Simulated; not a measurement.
# W: structure types compared, part 4 of 4

Which of 2 starting structures gives the lowest energy for W? Each is relaxed alike.

DFT PBEsol, scalar-relativistic, plane waves, PAW. Earlier steps stand in the parts before.

### 8 The relaxation (candidate B)

File input.yaml:

```yaml
crystal:
  lattice:
    - [5.0301677092, 0.0, 0.0]
    - [0.0, 5.0301677092, 0.0]
    - [0.0, 0.0, 5.0301677092]
  atoms:
    - { symbol: W, position: [0.25, 0.0, 0.5] }
    - { symbol: W, position: [0.75, 0.0, 0.5] }
    - { symbol: W, position: [0.0, 0.5, 0.25] }
    - { symbol: W, position: [0.0, 0.5, 0.75] }
    - { symbol: W, position: [0.5, 0.75, 0.0] }
    - { symbol: W, position: [0.5, 0.25, 0.0] }
    - { symbol: W, position: [0.0, 0.0, 0.0] }
    - { symbol: W, position: [0.5, 0.5, 0.5] }
basis:
  ecutwfc: 420
kpoints:
  mp_grid: { grid: [8, 8, 8] }
hamiltonian:
  xc: pbesol
scf:
  occupations: { method: gaussian, width: 0.1 }
output:
  forces: true
  stress: true
  eigenvalues: true
relax:
  adjacent_minimum: "off"
  f_tol: 0.01
  max_steps: 80
  cell: { stress_tol: 0.05 }
```

What it wrote:

```text
Warning: RAYON_NUM_THREADS=1 ignored (pool sized by the plan → 1); use --threads N
Engine: dft, aarch64-unknown-linux-gnu
Pseudopotentials: kind: paw
Pseudopotential: W, paw, valence charge 14, recommended cutoff 420 eV (normal), W.paw
Functional definition: PBEsol
  exchange = pbesol_x
  correlation = pbesol_c
Crystal: 8 atoms, lattice volume = 127.276 Å³
Basis set: ecut = 420 eV, 2517 PW (Γ), exchange–correlation on 72×72×72 points (8 copies of the dense FFT grid, shifted against one another)
Bands: 68, of which v1, the nominal top of the filled ones, is band 56 counted from 1 (55 counted from 0)
Symmetry: 48 space group operations
Space group: Pm-3n (ITA 223), of the structure as read, at distance tolerance 5.0e-5 Å
k-points: 35 of 512
Non-local potential: W, projectors of the file, l = 0: 3, l = 1: 2, l = 2: 2, l = 3: 1
PAW form: soft (Blöchl's): semilocal exchange-correlation on the pseudo side does not see the compensation charge
PAW frozen core: W, regenerated for the run's functional, and the local potential with it (the file was generated under x = pbe(κ = 0.804, μ = 0.2195149727645171), c = pbe(β = 0.06672455060314922))
PAW one-centre angular grid: W, 590 points (default); XC on 64 Gauss nodes
Initial density: superposition of atomic densities (neutral atoms: chi_scale 0, normalization atom), corrected by the library's trained network
Initial wavefunctions: pseudopotential atomic-orbital guess
Functional: x = pbesol(κ = 0.804, μ = 0.12345679012345678), c = pbesol(β = 0.046)
SCF iter   1: F=—  HF=-82051.797944 eV  |F-HF|=—  |Δ(HF+E_count)|=         —  Δρ=5.13e-3  dr2=2.56e-2  ethr=1.77e-3  ⟨swp⟩=4.3  Hψ=8850  notcnv=0
preconditioner: auto → Kerker (q_TF=auto, 2.671 Å⁻¹)  [metal: Δε(μ)=0.094 eV  Ē_g=5.151 eV  σ=0.100 eV  W_gap=0.48  n_scr=32 (ndim 8)  ℏωp=22.8 eV  f_vac=0.000  D(μ)=1.96/eV (n_scr^D=6)]
SCF iter   2: F=—  HF=-82051.792679 eV  |F-HF|=—  |Δ(HF+E_count)|=   5.27e-3  Δρ=2.81e-3  dr2=4.94e-3  ethr=2.28e-5  ⟨swp⟩=1.4  Hψ=2787  notcnv=0
SCF iter   3: F=—  HF=-82051.791396 eV  |F-HF|=—  |Δ(HF+E_count)|=   1.28e-3  Δρ=7.84e-4  dr2=7.53e-4  ethr=4.41e-6  ⟨swp⟩=2.1  Hψ=2839  notcnv=0
SCF iter   4: F=—  HF=-82051.791248 eV  |F-HF|=—  |Δ(HF+E_count)|=   1.48e-4  Δρ=1.05e-4  dr2=5.52e-6  ethr=6.72e-7  ⟨swp⟩=2.0  Hψ=2994  notcnv=0
SCF iter   5: F=—  HF=-82051.791153 eV  |F-HF|=—  |Δ(HF+E_count)|=   9.46e-5  Δρ=1.43e-5  dr2=2.73e-7  ethr=4.93e-9  ⟨swp⟩=2.3  Hψ=3973  notcnv=0
SCF iter   6: F=-82051.791153 eV  HF=-82051.791153 eV  |F-HF|=2.10e-9  |Δ(HF+E_count)|=   2.35e-8  Δρ=1.84e-6  dr2=3.86e-9  ethr=8.93e-11  ⟨swp⟩=9.5  Hψ=9098  notcnv=0
SCF 1 converged in 6 iterations: F = -82051.791153 eV  dr2 = 3.86e-9
relax step   1: F+E_penalty+E_count = -82051.79115346 eV  Δ(F+E_penalty+E_count) = +0.000e0 eV  max|allowed force component| = 1.590e-17 eV/Å  Δτ_max = 0.0000 Å  P = +0.355 GPa  Ω = 127.276 Å³  (6 SCF iters, dr2 threshold 1.00e-7 eV, accepted)
Crystal: 8 atoms, lattice volume = 127.852 Å³
Initial density: handed on by an earlier stage of this run
Initial wavefunctions: those handed on with the density
iter 1 solved again at ethr=6.71e-8 eV; its pass at ethr=3.10e-3 eV (dr2=7.51e-5 eV) is discarded
SCF iter   1: F=—  HF=-82051.789718 eV  |F-HF|=—  |Δ(HF+E_count)|=         —  Δρ=1.88e-4  dr2=3.27e-5  ethr=6.71e-8  ⟨swp⟩=3.0  Hψ=11439  notcnv=0
preconditioner: auto → Kerker (q_TF=auto, 2.669 Å⁻¹)  [metal: Δε(μ)=0.072 eV  Ē_g=5.120 eV  σ=0.100 eV  W_gap=0.37  n_scr=32 (ndim 8)  ℏωp=22.8 eV  f_vac=0.000  D(μ)=2.01/eV (n_scr^D=6)]
SCF iter   2: F=—  HF=-82051.789623 eV  |F-HF|=—  |Δ(HF+E_count)|=   9.51e-5  Δρ=1.03e-4  dr2=6.38e-6  ethr=2.92e-8  ⟨swp⟩=2.0  Hψ=2970  notcnv=0
SCF iter   3: F=—  HF=-82051.789624 eV  |F-HF|=—  |Δ(HF+E_count)|=   7.96e-7  Δρ=3.26e-5  dr2=1.21e-6  ethr=5.70e-9  ⟨swp⟩=2.3  Hψ=3578  notcnv=0
SCF iter   4: F=-82051.789624 eV  HF=-82051.789624 eV  |F-HF|=1.10e-8  |Δ(HF+E_count)|=   1.61e-7  Δρ=5.85e-6  dr2=3.43e-8  ethr=2.81e-10  ⟨swp⟩=5.0  Hψ=7541  notcnv=0
SCF 2 converged in 4 iterations: F = -82051.789624 eV  dr2 = 3.43e-8
relax step   2: F+E_penalty+E_count = -82051.78962352 eV  Δ(F+E_penalty+E_count) = +1.530e-3 eV  max|allowed force component| = 4.691e-17 eV/Å  Δτ_max = 0.0000 Å  P = -1.075 GPa  Ω = 127.852 Å³  energy of the carried Pulay correction = -2.254e-4 eV  (4 SCF iters, dr2 threshold 3.15e-7 eV, rejected (line search))
Crystal: 8 atoms, lattice volume = 127.419 Å³
iter 1 solved again at ethr=3.28e-8 eV; its pass at ethr=3.10e-3 eV (dr2=3.67e-5 eV) is discarded
SCF iter   1: F=—  HF=-82051.791344 eV  |F-HF|=—  |Δ(HF+E_count)|=         —  Δρ=1.39e-4  dr2=1.79e-5  ethr=3.28e-8  ⟨swp⟩=3.0  Hψ=11429  notcnv=0
preconditioner: auto → Kerker (q_TF=auto, 2.670 Å⁻¹)  [metal: Δε(μ)=0.069 eV  Ē_g=5.138 eV  σ=0.100 eV  W_gap=0.36  n_scr=32 (ndim 8)  ℏωp=22.8 eV  f_vac=0.000  D(μ)=2.02/eV (n_scr^D=6)]
SCF iter   2: F=—  HF=-82051.791254 eV  |F-HF|=—  |Δ(HF+E_count)|=   8.90e-5  Δρ=7.53e-5  dr2=3.26e-6  ethr=1.60e-8  ⟨swp⟩=2.0  Hψ=3018  notcnv=0
SCF iter   3: F=—  HF=-82051.791254 eV  |F-HF|=—  |Δ(HF+E_count)|=   1.96e-8  Δρ=2.38e-5  dr2=5.84e-7  ethr=2.91e-9  ⟨swp⟩=2.1  Hψ=4040  notcnv=0
SCF iter   4: F=—  HF=-82051.791254 eV  |F-HF|=—  |Δ(HF+E_count)|=   6.38e-8  Δρ=4.27e-6  dr2=1.78e-8  ethr=5.21e-10  ⟨swp⟩=2.0  Hψ=3097  notcnv=0
SCF iter   5: F=—  HF=-82051.791254 eV  |F-HF|=—  |Δ(HF+E_count)|=   3.30e-9  Δρ=5.23e-7  dr2=2.17e-10  ethr=1.59e-11  ⟨swp⟩=2.1  Hψ=3407  notcnv=0
SCF iter   6: F=-82051.791254 eV  HF=-82051.791254 eV  |F-HF|=0.00e0  |Δ(HF+E_count)|=  2.91e-11  Δρ=9.40e-8  dr2=8.32e-12  ethr=1.00e-12  ⟨swp⟩=4.7  Hψ=7461  notcnv=0
SCF 3 converged in 6 iterations: F = -82051.791254 eV  dr2 = 8.32e-12
relax step   3: F+E_penalty+E_count = -82051.79125441 eV  Δ(F+E_penalty+E_count) = -1.009e-4 eV  max|allowed force component| = 4.525e-17 eV/Å  Δτ_max = 0.0000 Å  P = -0.002 GPa  Ω = 127.419 Å³  energy of the carried Pulay correction = -5.583e-5 eV  (6 SCF iters, accepted)
Initial wavefunctions: pseudopotential atomic-orbital guess (no wavefunctions were taken with the density)
iter 1 solved again at ethr=4.55e-9 eV; its pass at ethr=3.10e-3 eV (dr2=5.09e-6 eV) is discarded
SCF iter   1: F=—  HF=-82051.791406 eV  |F-HF|=—  |Δ(HF+E_count)|=         —  Δρ=3.09e-6  dr2=1.70e-9  ethr=4.55e-9  ⟨swp⟩=4.0  Hψ=16381  notcnv=0
preconditioner: auto → Kerker (q_TF=auto, 2.670 Å⁻¹)  [metal: Δε(μ)=0.070 eV  Ē_g=5.138 eV  σ=0.100 eV  W_gap=0.36  n_scr=32 (ndim 8)  ℏωp=22.8 eV  f_vac=0.000  D(μ)=2.02/eV (n_scr^D=6)]
SCF iter   2: F=—  HF=-82051.791315 eV  |F-HF|=—  |Δ(HF+E_count)|=   9.05e-5  Δρ=1.69e-6  dr2=5.43e-10  ethr=1.52e-12  ⟨swp⟩=3.1  Hψ=5085  notcnv=0
SCF iter   3: F=-82051.791315 eV  HF=-82051.791315 eV  |F-HF|=0.00e0  |Δ(HF+E_count)|=  1.46e-11  Δρ=2.25e-7  dr2=3.07e-11  ethr=1.00e-12  ⟨swp⟩=4.9  Hψ=9935  notcnv=0
SCF 4 converged in 3 iterations: F = -82051.791315 eV  dr2 = 3.07e-11
relax step   4: F+E_penalty+E_count = -82051.79131547 eV  Δ(F+E_penalty+E_count) = -6.106e-5 eV  max|allowed force component| = 4.525e-17 eV/Å  Δτ_max = 0.0000 Å  P = -0.002 GPa  Ω = 127.419 Å³  stress off target by 1.98e-3 GPa  SCF on the basis re-selected at this cell (its energy is not comparable with the rows above)  (3 SCF iters)
basis re-selected at this cell: Δ(F+E_penalty+E_count) = -6.106e-5 eV, ΔP = -0.000 GPa vs the last step (what re-selecting the basis moved, of the pressure what is left beyond the Pulay correction that the steps carried, after the strain that the cell walked since its last selection, with what the two solves' SCF thresholds leave and, on support functions, any second-order correction that the steps lacked; it is no measure of the basis error at this ecutwfc). This SCF's stress stands 1.98e-3 GPa from its target on what of the cell is left free (relax.cell.stress_tol is 5.00e-2 GPa) and its largest allowed force component is 4.52e-17 eV/Å (relax.f_tol is 1.00e-2 eV/Å): within both
SCF converged after 3 iterations
Free energy (F): -82051.791315 eV
Harris-Foulkes:  -82051.791315 eV  (|F-HF|=0.00e0)
Internal energy: -82051.781226 eV  (E = F + TS)
E sigma→0 (E₀):  -82051.786271 eV
Entropy (-TS):   -0.010089 eV (-1.261 meV/atom)
Fermi energy:    22.098485 eV
--- Per-component energies (eV) ---
  E_band       = -682.792044
  E_kinetic    = 3603.027637
  E_local      = -4897.325143  (includes V_loc(G=0)·N_el)
  E_nonlocal   = 25.511552
  E_hartree    = 1756.356636
  E_xc         = -2122.175371
  E_vxc        = -1909.595516  (∫ρ·V_xc dr)
  E_paw        = -67488.724328  (= ΣΔE_a)
  E_vpaw       = -1017.123309  (= ΣTr[D̂ρ^β])
  E_aug_tail   = -0.000538  (compensation charges beyond the density's cutoff)
  E_ewald      = -12930.226008
  E_core_change = 1.774337  (= ΣΔE_core)
  E_smearing   = -0.010089  (= −TS)
  E_closure    = -0.000000  (closes the sum)
  Σ components = -82051.791315   (vs F -82051.791315, Δ=0.00e0)
--- Forces (eV/Å), atoms counted from 1 ---
  atom   1  W      0.00000000    -0.00000000    -0.00000000
  atom   2  W     -0.00000000     0.00000000     0.00000000
  atom   3  W     -0.00000000     0.00000000     0.00000000
  atom   4  W      0.00000000    -0.00000000     0.00000000
  atom   5  W     -0.00000000     0.00000000     0.00000000
  atom   6  W      0.00000000    -0.00000000    -0.00000000
  atom   7  W      0.00000000    -0.00000000     0.00000000
  atom   8  W     -0.00000000    -0.00000000    -0.00000000
  max |Σ_I F_I| component: 3.35e-17 eV/Å
--- Stress (GPa, compression-positive) ---
       -0.001984      -0.000000      -0.000000
       -0.000000      -0.001984       0.000000
       -0.000000       0.000000      -0.001984
  P = ⅓ Tr σ = -0.0020 GPa (-0.020 kbar)
--- Band table (eV; the first three rows and the last of 35) ---
  k-point 0: bands = ["-51.8160", "-51.7649", "-51.7649", "-51.6139", "-51.6139", "-51.6139", "-51.3930", "-51.3798", "-16.9686", "-16.9686", "-16.8175", "-16.4776", "-16.4776", "-16.4776", "-16.1278", "-16.1278", "-16.1278", "-15.8952", "-15.8952", "-15.8952", "-15.7869", "-15.7869", "-15.7869", "-15.4560", "-15.4560", "-15.4560", "-15.4484", "-15.4484", "-15.4484", "-15.0647", "-15.0647", "-15.0647", "12.7275", "16.2065", "16.2065", "17.2032", "17.6275", "17.6275", "17.6275", "18.2604", "18.6042", "18.6042", "18.6042", "19.2283", "19.2283", "19.2283", "19.2761", "19.9730", "19.9730", "20.0541", "20.0541", "20.0541", "20.5809", "20.5809", "21.5980", "21.5980", "21.5980", "23.7390", "23.7390", "23.7390", "23.7921", "23.7921", "23.7921", "23.9551", "23.9551", "25.1108", "25.1108", "26.1169"]
  k-point 1: bands = ["-51.8124", "-51.7660", "-51.7607", "-51.6205", "-51.6139", "-51.6139", "-51.3927", "-51.3805", "-16.9726", "-16.9362", "-16.7964", "-16.4726", "-16.4726", "-16.4440", "-16.1490", "-16.1490", "-16.1021", "-15.8911", "-15.8778", "-15.8778", "-15.7996", "-15.7996", "-15.7910", "-15.4914", "-15.4634", "-15.4507", "-15.4507", "-15.4400", "-15.4400", "-15.1397", "-15.0660", "-15.0660", "12.8777", "16.1316", "16.3651", "16.8563", "17.6326", "17.6326", "18.0803", "18.2558", "18.4886", "18.4886", "18.6183", "18.8904", "19.2181", "19.2942", "19.2942", "19.4673", "20.1131", "20.1131", "20.2918", "20.4432", "20.6174", "20.6657", "21.5897", "21.5897", "21.7539", "22.9741", "23.6540", "23.6540", "23.7187", "23.9702", "23.9818", "23.9818", "24.8889", "24.9296", "25.0092", "26.1305"]
  k-point 2: bands = ["-51.8034", "-51.7693", "-51.7476", "-51.6388", "-51.6139", "-51.6139", "-51.3917", "-51.3825", "-16.9792", "-16.9186", "-16.6576", "-16.4606", "-16.4606", "-16.3488", "-16.1882", "-16.1882", "-16.0413", "-15.8795", "-15.8627", "-15.8627", "-15.8136", "-15.8136", "-15.8028", "-15.5886", "-15.5071", "-15.4385", "-15.4385", "-15.4211", "-15.4211", "-15.3454", "-15.0693", "-15.0693", "13.3086", "15.9457", "16.4448", "16.6877", "17.6143", "17.6143", "18.0726", "18.3030", "18.3030", "18.4271", "18.6599", "18.7461", "19.0860", "19.3764", "19.3764", "19.3780", "20.3847", "20.3847", "20.4696", "20.5844", "20.8622", "20.8640", "21.4951", "21.4951", "22.1638", "22.2374", "23.3374", "23.3374", "23.6704", "24.0686", "24.4203", "24.4203", "24.5979", "24.7215", "25.8644", "25.8855"]
  k-point 34: bands = ["-51.6964", "-51.6964", "-51.6964", "-51.6964", "-51.6964", "-51.6964", "-51.3932", "-51.3932", "-16.2739", "-16.2739", "-16.2739", "-16.2739", "-16.2739", "-16.2739", "-16.1695", "-16.1695", "-15.8877", "-15.8877", "-15.8877", "-15.8877", "-15.8877", "-15.8877", "-15.8496", "-15.8496", "-15.8496", "-15.8496", "-15.5213", "-15.5213", "-15.5213", "-15.5213", "-15.5213", "-15.5213", "16.9377", "16.9377", "16.9377", "16.9377", "16.9377", "16.9377", "17.5175", "17.5175", "18.7498", "18.7498", "18.7498", "18.7498", "19.6333", "19.6333", "19.6333", "19.6333", "19.6333", "19.6333", "20.7289", "20.7289", "20.7289", "20.7289", "20.7289", "20.7289", "23.4628", "23.4628", "23.4628", "23.4628", "23.4628", "23.4628", "25.1830", "25.1830", "25.1830", "25.1830", "25.1830", "25.1830"]
--- Relaxed structure (3 steps of the walk, 2 accepted, 1 SCFs on fresh bases) ---
  F+E_penalty+E_count = -82051.79131547 eV   max|allowed force component| = 4.525e-17 eV/Å   (the final SCF, on the basis selected at the relaxed cell)
  cell:  # Å, volume = 127.4187 Å³
    - [5.032044137076548, 0.0, 3.209883240645393e-35]
    - [0.0, 5.032044137076548, -3.41050094318573e-35]
    - [3.209883240645393e-35, -3.009265538105056e-35, 5.032044137076548]
  atoms:
    - { symbol: W, position: [0.25, 4.2874123229812074e-36, 0.5] }
    - { symbol: W, position: [0.7499999999999999, -1.6451698448648824e-35, 0.5] }
    - { symbol: W, position: [-2.04399889816546e-36, 0.5, 0.25] }
    - { symbol: W, position: [-3.041071531416904e-36, 0.5, 0.7499999999999999] }
    - { symbol: W, position: [0.5, 0.7499999999999999, -2.8915106364291874e-36] }
    - { symbol: W, position: [0.5, 0.25, 2.99121789975433e-37] }
    - { symbol: W, position: [5.334338587895224e-36, 4.6862413762817854e-36, 2.9912178997543313e-37] }
    - { symbol: W, position: [0.5, 0.5, 0.5] }
```

Run time: 70 s. Hardware: 1 thread of an Arm CPU, shared host; peak memory 0.51 GiB.

The steps of the relaxation:

```csv
step,energy from step 1 (eV/cell),largest force component (eV/Å),pressure (GPa),volume (Å³)
1,0.0000,0.0000,0.35,127.28
2,0.0015,0.0000,-1.07,127.85
3,-0.0001,0.0000,0.00,127.42
4,-0.0002,0.0000,0.00,127.42
```

Step 1 is the start. Step 4 repeats the geometry before it on a plane-wave basis chosen anew for that cell, so its energy need not be comparable with the rows above.

|  | before | after | change |
| --- | --- | --- | --- |
| a (Å) | 5.030 | 5.032 | 0.0 % |
| b (Å) | 5.030 | 5.032 | 0.0 % |
| c (Å) | 5.030 | 5.032 | 0.0 % |
| volume (Å³/atom) | 15.91 | 15.93 | +0.1 % |
| shortest distance (Å) | 2.515 | 2.516 | 0.0 % |
| space group (0.01 Å) | Pm-3n | Pm-3n | same |

The run keeps the 48 symmetry operations of the start, so it could not have lowered the symmetry.

### 9 Results

The summary covers parts 1 to 4.

```
candidate                                                             start  space group at the end  atoms  volume (Å³/atom)  energy above the lowest (meV/atom)  gap on the mesh (eV)
        A  structure listed in a database for this formula (Im-3m, No. 229)                   Im-3m      1             15.69                                 0.0                  0.00
        B  structure listed in a database for this formula (Pm-3n, No. 223)                   Pm-3n      8             15.93                                94.2                  0.00
```

What this shows: The lowest is A, in Im-3m; B follows 94 meV/atom higher. The ranking holds among these candidates alone. The runs treat W without spin-orbit coupling.
